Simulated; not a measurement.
**In2Ni3S2 (R-3m): fixed-spin-moment curve, by script**

Aim: a fixed-spin-moment curve, for In2Ni3S2 (R-3m), run from a script.

All numbers are computed with the Python package of the program. Level of theory: DFT LDA, plane waves, PAW.

## Step 1: The structure

The structure is trigonal, space group R-3m (No. 166). Conventional cell: a = 5.378 Å, b = 5.378 Å, c = 13.482 Å, α = 90.00°, β = 90.00°, γ = 120.00°. In (site symmetry -3m) has 6 Ni at 2.69 Å and 2 S at 3.01 Å in its first shell of neighbours. In (site symmetry -3m) is surrounded by 6 Ni at 2.73 Å. Ni (site symmetry 2/m) is surrounded by 2 S at 2.15 Å. S (site symmetry 3m) has 3 Ni at 2.15 Å and 1 In at 3.01 Å in its first shell of neighbours.

POSCAR_in2ni3s2, read by the script:

```text
In2Ni3S2
1.0
   2.68884219    1.55240376    4.49403451
  -2.68884219    1.55240376    4.49403451
   0.00000000   -3.10480753    4.49403451
In Ni S
2 3 2
Direct
   0.50000000    0.50000000    0.50000000
   0.00000000    0.00000000    0.00000000
   0.50000000    0.00000000    0.00000000
   0.00000000    0.50000000    0.00000000
   0.00000000    0.00000000    0.50000000
   0.72308081    0.72308081    0.72308081
   0.27691919    0.27691919    0.27691919
```

## Step 2: The code

File fsm_in2ni3s2.py:

```python
import dft
from ase.io import read

atoms = read('POSCAR_in2ni3s2', format='vasp')
crystal = dft.Crystal.from_ase(atoms)

job = (
    crystal.calculation()
    .functional('lda')
    .pseudopotentials('paw')
    .kpoints(6, 6, 6)
    .occupations('fermi_dirac', width=0.15)
)
rows = []
for total in [0.0, 0.9, 1.8, 2.7, 3.6, 4.5, 5.4]:
    data = job.spin('collinear', total=total, lock='hard').run(threads=1, backend='cpu').report
    up, down = data['spin_fermi_energies_ev']
    rows.append((total, data['free_energy_ev'], up - down, data['absolute_magnetization_mub']))
reference = rows[0][1]
rows = [(m, 1000 * (e - reference), split, size) for m, e, split, size in rows]
print('     total muB    F - F(0) meV  EF up - down eV    absolute muB')
for row in rows:
    print(f'{str(row[0]):>14s}  {row[1]:14.2f}  {row[2]:15.4f}  {row[3]:14.3f}')
best = min(rows, key=lambda row: row[1])
print(f'lowest at {best[0]} muB per cell, {best[1]:.1f} meV against the first point')
```

## Step 3: The calls as engine input

The package turns the script's settings into the engine's input (first run):

```yaml
crystal:
  lattice:
    - [2.68884219, 1.55240376, 4.49403451]
    - [-2.68884219, 1.55240376, 4.49403451]
    - [0.0, -3.10480753, 4.49403451]
  atoms:
    - { symbol: In, position: [0.5, 0.5, 0.5] }
    - { symbol: In, position: [0.0, 0.0, 0.0] }
    - { symbol: Ni, position: [0.5, 0.0, 0.0] }
    - { symbol: Ni, position: [0.0, 0.5, 0.0] }
    - { symbol: Ni, position: [0.0, 0.0, 0.5] }
    - { symbol: S, position: [0.72308081, 0.72308081, 0.72308081] }
    - { symbol: S, position: [0.27691919, 0.27691919, 0.27691919] }
kpoints:
  mp_grid:
    grid: [6, 6, 6]
hamiltonian:
  xc: lda
  pseudopotentials:
    kind: paw
magnetization:
  spin_polarized: true
  initial_magnetization: 0.0
  spin_locking:
    lock_magnetization: hard
scf:
  occupations:
    method: fermi_dirac
    width: 0.15
```

## Step 4: Running it

Run with:

```sh
$ python fsm_in2ni3s2.py
```

What it wrote:

```text
DeckWarning: basis.ecutwfc = 420 eV, auto-derived from the records' recommended cutoffs: set by In (normal level)
RunWarning: this spin-polarised run has no starting moment large enough to seed its density, and nothing else in its deck makes the two spin channels differ, so an SCF from that start keeps the magnetisation at zero until it first converges, unless a state [...]
     total muB    F - F(0) meV  EF up - down eV    absolute muB
           0.0            0.00           0.0000           0.000
           0.9           80.24           0.3710           0.909
           1.8          351.60           0.8546           1.807
           2.7          865.88           1.4549           2.704
           3.6         1663.73           2.0588           3.602
           4.5         2695.69           2.5185           4.501
           5.4         3925.94           2.9463           5.401
lowest at 0.0 muB per cell, 0.0 meV against the first point
```

(Warnings from the package without file and line, shortened.)

Wall time 4.4 min (1 thread of Arm Neoverse V2, shared host); peak memory 0.82 GiB.

## Step 5: Inputs of later runs

The engine's inputs for some of the other runs:

Run 2, against run 1:

```diff
@@ -23 +23 @@
-  initial_magnetization: 0.0
+  initial_magnetization: 0.9
```

Run 3, against run 1:

```diff
@@ -23 +23 @@
-  initial_magnetization: 0.0
+  initial_magnetization: 1.8
```

Run 6, against run 1:

```diff
@@ -23 +23 @@
-  initial_magnetization: 0.0
+  initial_magnetization: 4.5
```

## Step 6: What each run gave

From the records of these 7 runs:

| run | total moment held (μB) | energy from run 1 (meV/atom) | moment (μB/cell) | SCF cycles | CPU time (s) |
| --- | --- | --- | --- | --- | --- |
| 1 | 0.0 | 0.00 | 0.00 | 11 | 55 |
| 2 | 0.9 | 11.46 | 0.90 | 13 | 33 |
| 3 | 1.8 | 50.23 | 1.80 | 13 | 34 |
| 4 | 2.7 | 123.70 | 2.70 | 13 | 34 |
| 5 | 3.6 | 237.68 | 3.60 | 13 | 34 |
| 6 | 4.5 | 385.10 | 4.50 | 13 | 34 |
| 7 | 5.4 | 560.85 | 5.40 | 13 | 35 |

Energies are free energies F = E - TS of the smeared occupations. 

## Step 7: Results

| quantity | value |
| --- | --- |
| runs compared | 7 |
| range of energy | 560.85 meV/atom |
| lowest point, total moment held (μB) | 0.0 |

The lowest point lies at 0 μB a cell, the first of the scan; at 5.4 μB the energy is 3926 meV above the lowest. What to keep in mind:
- The mesh is modest for a metal, so energies can be off by several to tens of meV an atom and pressures by half a GPa or more; differences at equal mesh fare better.
- The smearing is wide enough that free energy and stress hold a thermal part of the electrons.
- The structure comes from a database of computed cells and needn't be a stable or known phase.
- Only points where the Fermi levels of the two spins meet (minima, maxima and zero moment) are free solutions; a shallow minimum can lie between the points.
